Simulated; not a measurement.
# Sn2GeO3: a closer look at a trial structure, part 3 of 3

This session takes a relaxed cell of Sn2GeO3 and sets out to see whether it has a gap, which orbitals make up the states near it and how charge is shared, tighten the relaxation and test it by its phonons.

DFT PBE, scalar-relativistic, plane waves, PAW.

### Step 5. Changing settings: xc r2scan, pseudopotentials.kind paw, pseudopotentials.source jth

Input file input.yaml:

```yaml
crystal:
  lattice:
    - [1.8211876773, -8.4891048594, 0.0]
    - [1.8211876773, 8.4891048594, 0.0]
    - [0.0, 0.0, 3.0480927528]
  atoms:
    - { symbol: Sn, position: [0.6622121705, 0.3377878295, 0.5] }
    - { symbol: Sn, position: [0.3377878295, 0.6622121705, 0.5] }
    - { symbol: Ge, position: [0.0, 0.0, 0.0] }
    - { symbol: O, position: [0.0773223821, 0.9226776179, 0.5] }
    - { symbol: O, position: [0.9226776179, 0.0773223821, 0.5] }
    - { symbol: O, position: [0.5, 0.5, 0.0] }
basis:
  ecutwfc: 420
kpoints:
  mp_grid: { grid: [10, 10, 12] }
hamiltonian:
  xc: r2scan
  pseudopotentials: { kind: paw, source: jth }
scf:
  occupations: { method: fermi_dirac, width: 0.15 }
output:
  forces: true
  eigenvalues: true
  stress: true
```

On the command line:

```bash
> dft run input.yaml --threads 1 --pin off --max-ram 2560MiB --backend cpu --events-out ev --progress --plain --runs-dir out
```

What it wrote (excerpt; [...] marks lines left out):

```text
Warning: basis.ecutwfc = 420 eV is below the records' recommended 6600 eV, and the density's cutoff is lower with it unless basis.ecutrho_ratio is high enough to keep the records' density cutoff: compare with a run at a higher cutoff
Warning: <dir> the checks of this Sn dataset prove no rule for summing its radial tables, as where they were carried onto another mesh than they were made on, and Gregory's rule is taken, under which a leading mesh point left out moves its sums only by what lay on the interval it spanned. [...]
Warning: <dir> the checks of this Ge dataset prove no rule for summing its radial tables, as where they were carried onto another mesh than they were made on, and Gregory's rule is taken, under which a leading mesh point left out moves its sums only by what lay on the interval it spanned. [...]
Warning: <dir> the checks of this O dataset prove no rule for summing its radial tables, as where they were carried onto another mesh than they were made on, and Gregory's rule is taken, under which a leading mesh point left out moves its sums only by what lay on the interval it spanned. [...]
Warning: RAYON_NUM_THREADS=1 ignored (pool sized by the plan → 1); use --threads N
[...]
SCF iter  13: F=-18062.479614 eV  HF=-18062.479614 eV  |F-HF|=4.78e-9  |Δ(HF+E_count)|=   1.94e-9  Δρ=5.06e-6  dr2=2.26e-8  dr2_τ=3.48e-9  ethr=1.67e-10  ⟨swp⟩=7.3  Hψ=37411  notcnv=0
[...]
SCF converged after 13 iterations
Free energy (F): -18062.479614 eV
[...]
E sigma→0 (E₀):  -18062.423972 eV
Entropy (-TS):   -0.111284 eV (-18.547 meV/atom)
Fermi energy:    10.680063 eV
[...]
--- Forces (eV/Å), atoms counted from 1 ---
  atom   1  Sn     0.00000000     0.24519532     0.00000000
  atom   2  Sn     0.00000000    -0.24519532     0.00000000
  atom   3  Ge     0.00000000     0.00000000     0.00000000
  atom   4  O      0.00000000     0.13182262     0.00000000
  atom   5  O      0.00000000    -0.13182262     0.00000000
  atom   6  O     -0.00000000     0.00000000     0.00000000
[...]
--- Stress (GPa, compression-positive) ---
       -5.162161       0.000000       0.000000
        0.000000      -3.642527       0.000000
        0.000000       0.000000      -3.899622
  P = ⅓ Tr σ = -4.2348 GPa (-42.348 kbar)
--- Band table (eV; the first three rows and the last of 217) ---
[...]
```

It took 30 s on 1 thread of AMD EPYC 9R45 (Zen 5), shared host; peak memory 0.87 GiB.

```tsv
run	ending	energy change	pressure (GPa)	gap (eV)	force (eV/Å)	cycles	time
step 4	converged	-	0.0	0.00	0.00	80	2.3 min
variant	converged	not comparable	-4.2	0.00	0.25	13	30 s
```

After a change of functional and potentials the difference of the totals has no physical meaning; the pressure goes from 0.0 to -4.2 GPa and the largest force goes from 0.00 to 0.25 eV/Å. The cutoff is far under what these potentials recommend, so these values carry a basis error that can be large.

### Step 6. Phonon dispersion

Input file input.yaml:

```yaml
crystal:
  lattice:
    - [1.8211876773, -8.4891048594, 0.0]
    - [1.8211876773, 8.4891048594, 0.0]
    - [0.0, 0.0, 3.0480927528]
  atoms:
    - { symbol: Sn, position: [0.6622121705, 0.3377878295, 0.5] }
    - { symbol: Sn, position: [0.3377878295, 0.6622121705, 0.5] }
    - { symbol: Ge, position: [0.0, 0.0, 0.0] }
    - { symbol: O, position: [0.0773223821, 0.9226776179, 0.5] }
    - { symbol: O, position: [0.9226776179, 0.0773223821, 0.5] }
    - { symbol: O, position: [0.5, 0.5, 0.0] }
basis:
  ecutwfc: 420
kpoints:
  mp_grid: { grid: [10, 10, 12] }
hamiltonian:
  xc: pbe
scf:
  occupations: { method: fermi_dirac, width: 0.15 }
output:
  eigenvalues: true
phonons:
  method: dfpt
  eigenvectors: true
  qmesh: [2, 2, 2]
  temperatures: { t_max: 1000, t_step: 100 }
  qpath:
    path:
      - [[0.0, 0.0, 0.0], [-0.5, 0.5, 0.0], [-0.26150603, 0.73849397, 0.0]]
      - [[0.26150603, 0.26150603, 0.0], [0.0, 0.0, 0.0], [0.0, 0.0, 0.5], [0.26150603, 0.26150603, 0.5]]
      - [[-0.26150603, 0.73849397, 0.5], [-0.5, 0.5, 0.5], [-0.5, 0.5, 0.0]]
      - [[0.0, 0.0, 0.0], [0.0, 0.5, 0.0], [0.0, 0.5, 0.5], [0.0, 0.0, 0.5], [-0.5, 0.5, 0.5]]
    npoints: 8
```

On the command line:

```bash
> dft run input.yaml --threads 1 --pin off --max-ram 2560MiB --backend cpu --events-out ev --progress --plain --runs-dir out
```

What it wrote:

```text
Warning: phonons: the dynamical matrix that this run interpolates holds no multipole term above the dipole-dipole one, and a site of this crystal is no centre of inversion, so its interpolated transverse optical and acoustic branches and sound speeds can stay off near Gamma, and the density of states and the thermodynamics with them. What a run solves at a wave vector of phonons.qpoints, Gamma apart, where the deck admits one, is free of this, and under fd what a larger phonons.supercell samples
Warning: RAYON_NUM_THREADS=1 ignored (pool sized by the plan → 1); use --threads N
band count auto-derived: 37 (N_el = 60.0; filled up to band 30; 36 by the electrons, moments and atoms)
Engine: dft, x86_64-unknown-linux-gnu
Pseudopotentials: kind: paw
Pseudopotential: Sn, paw, valence charge 14, recommended cutoff 420 eV (normal), Sn.paw
Pseudopotential: Ge, paw, valence charge 14, recommended cutoff 420 eV (normal), Ge.paw
Pseudopotential: O, paw, valence charge 6, recommended cutoff 420 eV (normal), O.paw
Functional definition: PBE
  parameter kappa = 0.804
  parameter beta = 0.06672455060314922
  exchange = pbe_x(kappa = kappa, mu = beta*pi^2/3)
  correlation = pbe_c(beta = beta)
Crystal: 6 atoms, lattice volume = 94.249 Å³
Basis set: ecut = 420 eV, 1817 PW (Γ), exchange–correlation on 120×120×48 points (8 copies of the dense FFT grid, shifted against one another)
Bands: 37, of which v1, the nominal top of the filled ones, is band 30 counted from 1 (29 counted from 0)
Symmetry: 8 space group operations
k-points: 217 of 1200
Non-local potential: Sn, projectors of the file, l = 0: 2, l = 1: 2, l = 2: 2, l = 3: 2
Non-local potential: Ge, projectors of the file, l = 0: 2, l = 1: 2, l = 2: 3, l = 3: 1
Non-local potential: O, projectors of the file, l = 0: 2, l = 1: 2, l = 2: 1
PAW form: soft (Blöchl's): semilocal exchange-correlation on the pseudo side does not see the compensation charge
PAW one-centre angular grid: Sn, 590 points (default); XC on 64 Gauss nodes
PAW one-centre angular grid: Ge, 590 points (default); XC on 64 Gauss nodes
PAW one-centre angular grid: O, 110 points (default); XC on 64 Gauss nodes
Initial density: superposition of atomic densities (neutral atoms: chi_scale 0, normalization atom), corrected by the library's trained network
Initial wavefunctions: pseudopotential atomic-orbital guess
Functional: x = pbe(κ = 0.804, μ = 0.2195149727645171), c = pbe(β = 0.06672455060314922)
SCF iter   1: F=—  HF=-18044.291439 eV  |F-HF|=—  |Δ(HF+E_count)|=         —  Δρ=3.88e-3  dr2=2.31e-2  ethr=1.77e-3  ⟨swp⟩=6.8  Hψ=33672  notcnv=0  defer=1
preconditioner: auto → Kerker (q_TF=auto, 2.530 Å⁻¹)  [metal: Δε(μ)=0.009 eV  Ē_g=19.373 eV  σ=0.150 eV  W_gap=0.02  n_scr=24 (ndim 8)  ℏωp=29.6 eV  f_vac=0.000  D(μ)=1.55/eV (n_scr^D=4)]
SCF iter   2: F=—  HF=-18044.287810 eV  |F-HF|=—  |Δ(HF+E_count)|=   3.63e-3  Δρ=2.04e-3  dr2=9.38e-3  ethr=3.85e-5  ⟨swp⟩=1.9  Hψ=13790  notcnv=0
SCF iter   3: F=—  HF=-18044.287015 eV  |F-HF|=—  |Δ(HF+E_count)|=   7.95e-4  Δρ=1.22e-3  dr2=4.62e-3  ethr=1.56e-5  ⟨swp⟩=1.2  Hψ=8094  notcnv=0
SCF iter   4: F=—  HF=-18044.286307 eV  |F-HF|=—  |Δ(HF+E_count)|=   7.08e-4  Δρ=4.91e-4  dr2=8.69e-4  ethr=7.69e-6  ⟨swp⟩=1.3  Hψ=8095  notcnv=0
SCF iter   5: F=—  HF=-18044.286218 eV  |F-HF|=—  |Δ(HF+E_count)|=   8.90e-5  Δρ=2.75e-4  dr2=2.09e-4  ethr=1.45e-6  ⟨swp⟩=1.6  Hψ=8252  notcnv=0
SCF iter   6: F=—  HF=-18044.286193 eV  |F-HF|=—  |Δ(HF+E_count)|=   2.52e-5  Δρ=1.28e-4  dr2=4.34e-5  ethr=3.48e-7  ⟨swp⟩=2.0  Hψ=10140  notcnv=0
SCF iter   7: F=—  HF=-18044.286189 eV  |F-HF|=—  |Δ(HF+E_count)|=   3.61e-6  Δρ=1.03e-4  dr2=9.65e-6  ethr=7.23e-8  ⟨swp⟩=2.5  Hψ=13740  notcnv=0
SCF iter   8: F=—  HF=-18044.286188 eV  |F-HF|=—  |Δ(HF+E_count)|=   1.04e-6  Δρ=3.10e-5  dr2=1.18e-6  ethr=1.61e-8  ⟨swp⟩=2.0  Hψ=14508  notcnv=0
SCF iter   9: F=—  HF=-18044.286203 eV  |F-HF|=—  |Δ(HF+E_count)|=   1.50e-5  Δρ=1.44e-5  dr2=1.72e-7  ethr=1.96e-9  ⟨swp⟩=2.0  Hψ=14533  notcnv=0
SCF iter  10: F=—  HF=-18044.286203 eV  |F-HF|=—  |Δ(HF+E_count)|=   1.18e-7  Δρ=5.49e-6  dr2=3.00e-8  ethr=2.87e-10  ⟨swp⟩=2.0  Hψ=14395  notcnv=0
SCF iter  11: F=—  HF=-18044.286203 eV  |F-HF|=—  |Δ(HF+E_count)|=   1.95e-8  Δρ=4.03e-6  dr2=1.47e-8  ethr=4.99e-11  ⟨swp⟩=2.1  Hψ=14586  notcnv=0
SCF iter  12: F=—  HF=-18044.286203 eV  |F-HF|=—  |Δ(HF+E_count)|=   1.28e-9  Δρ=7.95e-7  dr2=6.39e-10  ethr=2.45e-11  ⟨swp⟩=2.0  Hψ=10665  notcnv=0
SCF iter  13: F=—  HF=-18044.286203 eV  |F-HF|=—  |Δ(HF+E_count)|=  3.71e-10  Δρ=2.24e-7  dr2=5.64e-11  ethr=1.07e-12  ⟨swp⟩=2.0  Hψ=10778  notcnv=0
SCF iter  14: F=—  HF=-18044.286203 eV  |F-HF|=—  |Δ(HF+E_count)|=  1.82e-11  Δρ=1.32e-7  dr2=1.90e-11  ethr=1.00e-12  ⟨swp⟩=1.0  Hψ=8029  notcnv=0
SCF iter  15: F=-18044.286203 eV  HF=-18044.286203 eV  |F-HF|=3.64e-12  |Δ(HF+E_count)|=  1.09e-11  Δρ=4.11e-8  dr2=2.62e-12  ethr=1.00e-12  ⟨swp⟩=5.8  Hψ=32172  notcnv=0
SCF 1 converged in 15 iterations: F = -18044.286203 eV  dr2 = 2.62e-12
phonons: the bands overlap, so this run is a metal and interpolates without the dipole-dipole term. If the crystal is really an insulator or semiconductor, its LO-TO splitting is missing
NSCF: frozen V_eff on 217 k-points
NSCF: frozen V_eff on 217 k-points
DFPT response loops at q = (0, 0, 0) (fractional): preconditioner auto → Kerker (q_TF=auto, 2.530 Å⁻¹) (partly filled bands, converged f_vac=0.000); β = 1.00, the filter's whole step (`scf.mixing.beta` (0.50) is not read by the response loops under this deck's `scf.mixing.preconditioner`; to damp them name `kerker` or `kerker_dos`, under which they read `scf.mixing.beta`, and type it under 1.00, their step now; both keys bind the ground state too); Broyden in place of MSR1
the response loops of the zone centre start from zero, take more passes and end by a threshold: the memory limit or budget leaves too little room for the subspace of the ground state's own states beside the solves, or none could be made (phonons.method)
NSCF: frozen V_eff on 434 k-points
DFPT response loops at q = (0, 0, -0.5) (fractional): mixed as the last ones told, above
phonons.qmesh, q = [0.0000, 0.0000, -0.5000]: its response loops start from zero, take more passes and end by a threshold: the memory limit or budget leaves too little room for the subspace of the ground state's own states beside the solves, or none could be made (phonons.method)
NSCF: frozen V_eff on 728 k-points
DFPT response loops at q = (0, -0.5, 0) (fractional): mixed as the last ones told, above
phonons.qmesh, q = [0.0000, -0.5000, 0.0000]: its response loops start from zero, take more passes and end by a threshold: the memory limit or budget leaves too little room for the subspace of the ground state's own states beside the solves, or none could be made (phonons.method)
```

Wall time 42 min (1 thread of AMD EPYC 9R45 (Zen 5), shared host).

The run hit its time limit, so its numbers aren't used.

### Step 7. Zone-centre modes

Edit input.yaml of step 6 so:

```diff
@@ -25,10 +25 @@
   eigenvectors: true
-  qmesh: [2, 2, 2]
-  temperatures: { t_max: 1000, t_step: 100 }
-  qpath:
-    path:
-      - [[0.0, 0.0, 0.0], [-0.5, 0.5, 0.0], [-0.26150603, 0.73849397, 0.0]]
-      - [[0.26150603, 0.26150603, 0.0], [0.0, 0.0, 0.0], [0.0, 0.0, 0.5], [0.26150603, 0.26150603, 0.5]]
-      - [[-0.26150603, 0.73849397, 0.5], [-0.5, 0.5, 0.5], [-0.5, 0.5, 0.0]]
-      - [[0.0, 0.0, 0.0], [0.0, 0.5, 0.0], [0.0, 0.5, 0.5], [0.0, 0.0, 0.5], [-0.5, 0.5, 0.5]]
-    npoints: 8
```

On the command line:

```bash
> dft run input.yaml --threads 1 --pin off --max-ram 2560MiB --backend cpu --events-out ev --progress --plain --runs-dir out
```

What it wrote:

```text
Warning: RAYON_NUM_THREADS=1 ignored (pool sized by the plan → 1); use --threads N
band count auto-derived: 37 (N_el = 60.0; filled up to band 30; 36 by the electrons, moments and atoms)
zone centre: on kpoints.mp_grid the ground state, and the responses unless they are solved on pairs of k-points, stand on 217 of the mesh's 1200 k-points, reduced under 4 symmetry operations, with k and −k counted as one. Each operation leaves every solved displacement unchanged or reverses it
Engine: dft, x86_64-unknown-linux-gnu
Pseudopotentials: kind: paw
Pseudopotential: Sn, paw, valence charge 14, recommended cutoff 420 eV (normal), Sn.paw
Pseudopotential: Ge, paw, valence charge 14, recommended cutoff 420 eV (normal), Ge.paw
Pseudopotential: O, paw, valence charge 6, recommended cutoff 420 eV (normal), O.paw
Functional definition: PBE
  parameter kappa = 0.804
  parameter beta = 0.06672455060314922
  exchange = pbe_x(kappa = kappa, mu = beta*pi^2/3)
  correlation = pbe_c(beta = beta)
Crystal: 6 atoms, lattice volume = 94.249 Å³
Basis set: ecut = 420 eV, 1817 PW (Γ), exchange–correlation on 120×120×48 points (8 copies of the dense FFT grid, shifted against one another)
Bands: 37, of which v1, the nominal top of the filled ones, is band 30 counted from 1 (29 counted from 0)
Symmetry: 8 space group operations
k-points: 217 of 1200 (irreducible under 4 space group operations, time reversal used)
Non-local potential: Sn, projectors of the file, l = 0: 2, l = 1: 2, l = 2: 2, l = 3: 2
Non-local potential: Ge, projectors of the file, l = 0: 2, l = 1: 2, l = 2: 3, l = 3: 1
Non-local potential: O, projectors of the file, l = 0: 2, l = 1: 2, l = 2: 1
PAW form: soft (Blöchl's): semilocal exchange-correlation on the pseudo side does not see the compensation charge
PAW one-centre angular grid: Sn, 590 points (default); XC on 64 Gauss nodes
PAW one-centre angular grid: Ge, 590 points (default); XC on 64 Gauss nodes
PAW one-centre angular grid: O, 110 points (default); XC on 64 Gauss nodes
Initial density: superposition of atomic densities (neutral atoms: chi_scale 0, normalization atom), corrected by the library's trained network
Initial wavefunctions: pseudopotential atomic-orbital guess
Functional: x = pbe(κ = 0.804, μ = 0.2195149727645171), c = pbe(β = 0.06672455060314922)
SCF iter   1: F=—  HF=-18044.291439 eV  |F-HF|=—  |Δ(HF+E_count)|=         —  Δρ=3.88e-3  dr2=2.31e-2  ethr=1.77e-3  ⟨swp⟩=6.8  Hψ=33672  notcnv=0  defer=1
preconditioner: auto → Kerker (q_TF=auto, 2.530 Å⁻¹)  [metal: Δε(μ)=0.009 eV  Ē_g=19.373 eV  σ=0.150 eV  W_gap=0.02  n_scr=24 (ndim 8)  ℏωp=29.6 eV  f_vac=0.000  D(μ)=1.55/eV (n_scr^D=4)]
SCF iter   2: F=—  HF=-18044.287810 eV  |F-HF|=—  |Δ(HF+E_count)|=   3.63e-3  Δρ=2.04e-3  dr2=9.38e-3  ethr=3.85e-5  ⟨swp⟩=1.9  Hψ=13790  notcnv=0
SCF iter   3: F=—  HF=-18044.287015 eV  |F-HF|=—  |Δ(HF+E_count)|=   7.95e-4  Δρ=1.22e-3  dr2=4.62e-3  ethr=1.56e-5  ⟨swp⟩=1.2  Hψ=8094  notcnv=0
SCF iter   4: F=—  HF=-18044.286307 eV  |F-HF|=—  |Δ(HF+E_count)|=   7.08e-4  Δρ=4.91e-4  dr2=8.69e-4  ethr=7.69e-6  ⟨swp⟩=1.3  Hψ=8095  notcnv=0
SCF iter   5: F=—  HF=-18044.286218 eV  |F-HF|=—  |Δ(HF+E_count)|=   8.90e-5  Δρ=2.75e-4  dr2=2.09e-4  ethr=1.45e-6  ⟨swp⟩=1.6  Hψ=8252  notcnv=0
SCF iter   6: F=—  HF=-18044.286193 eV  |F-HF|=—  |Δ(HF+E_count)|=   2.52e-5  Δρ=1.28e-4  dr2=4.34e-5  ethr=3.48e-7  ⟨swp⟩=2.0  Hψ=10140  notcnv=0
SCF iter   7: F=—  HF=-18044.286189 eV  |F-HF|=—  |Δ(HF+E_count)|=   3.61e-6  Δρ=1.03e-4  dr2=9.65e-6  ethr=7.23e-8  ⟨swp⟩=2.5  Hψ=13740  notcnv=0
SCF iter   8: F=—  HF=-18044.286188 eV  |F-HF|=—  |Δ(HF+E_count)|=   1.04e-6  Δρ=3.10e-5  dr2=1.18e-6  ethr=1.61e-8  ⟨swp⟩=2.0  Hψ=14508  notcnv=0
SCF iter   9: F=—  HF=-18044.286203 eV  |F-HF|=—  |Δ(HF+E_count)|=   1.50e-5  Δρ=1.44e-5  dr2=1.72e-7  ethr=1.96e-9  ⟨swp⟩=2.0  Hψ=14533  notcnv=0
SCF iter  10: F=—  HF=-18044.286203 eV  |F-HF|=—  |Δ(HF+E_count)|=   1.18e-7  Δρ=5.49e-6  dr2=3.00e-8  ethr=2.87e-10  ⟨swp⟩=2.0  Hψ=14395  notcnv=0
SCF iter  11: F=—  HF=-18044.286203 eV  |F-HF|=—  |Δ(HF+E_count)|=   1.95e-8  Δρ=4.03e-6  dr2=1.47e-8  ethr=4.99e-11  ⟨swp⟩=2.1  Hψ=14586  notcnv=0
SCF iter  12: F=—  HF=-18044.286203 eV  |F-HF|=—  |Δ(HF+E_count)|=   1.28e-9  Δρ=7.95e-7  dr2=6.39e-10  ethr=2.45e-11  ⟨swp⟩=2.0  Hψ=10665  notcnv=0
SCF iter  13: F=—  HF=-18044.286203 eV  |F-HF|=—  |Δ(HF+E_count)|=  3.71e-10  Δρ=2.24e-7  dr2=5.64e-11  ethr=1.07e-12  ⟨swp⟩=2.0  Hψ=10778  notcnv=0
SCF iter  14: F=—  HF=-18044.286203 eV  |F-HF|=—  |Δ(HF+E_count)|=  1.82e-11  Δρ=1.32e-7  dr2=1.90e-11  ethr=1.00e-12  ⟨swp⟩=1.0  Hψ=8029  notcnv=0
SCF iter  15: F=-18044.286203 eV  HF=-18044.286203 eV  |F-HF|=3.64e-12  |Δ(HF+E_count)|=  1.09e-11  Δρ=4.11e-8  dr2=2.62e-12  ethr=1.00e-12  ⟨swp⟩=5.8  Hψ=32172  notcnv=0
SCF 1 converged in 15 iterations: F = -18044.286203 eV  dr2 = 2.62e-12
DFPT response loops at Γ: preconditioner auto → Kerker (q_TF=auto, 2.530 Å⁻¹) (partly filled bands, converged f_vac=0.000); β = 1.00, the filter's whole step (`scf.mixing.beta` (0.50) is not read by the response loops under this deck's `scf.mixing.preconditioner`; to damp them name `kerker` or `kerker_dos`, under which they read `scf.mixing.beta`, and type it under 1.00, their step now; both keys bind the ground state too); Broyden in place of MSR1
the run's response loops start from zero, take more passes and end by a threshold: the memory limit or budget leaves too little room for the subspace of the ground state's own states beside the solves, or none could be made (phonons.method)
```

Wall time 14 min (1 thread of AMD EPYC 9R45 (Zen 5), shared host).

It was stopped at the time limit.

### Step 8. Summary of results

The summary covers parts 1 to 3.

| quantity | value |
| --- | --- |
| gap | none (metal) |
| states at the Fermi level | 2.11 per eV per cell |
| Bader charges | Sn +0.66, Ge +2.37, O -1.27 to -1.21 e |

What this shows: It comes out metallic. Of the projected weight within 0.25 eV of the Fermi level, the largest part is Sn 5p (65 %) and O 2p (18 %). Charge transfer between the atoms is strong (Bader charges up to 2.4 e).
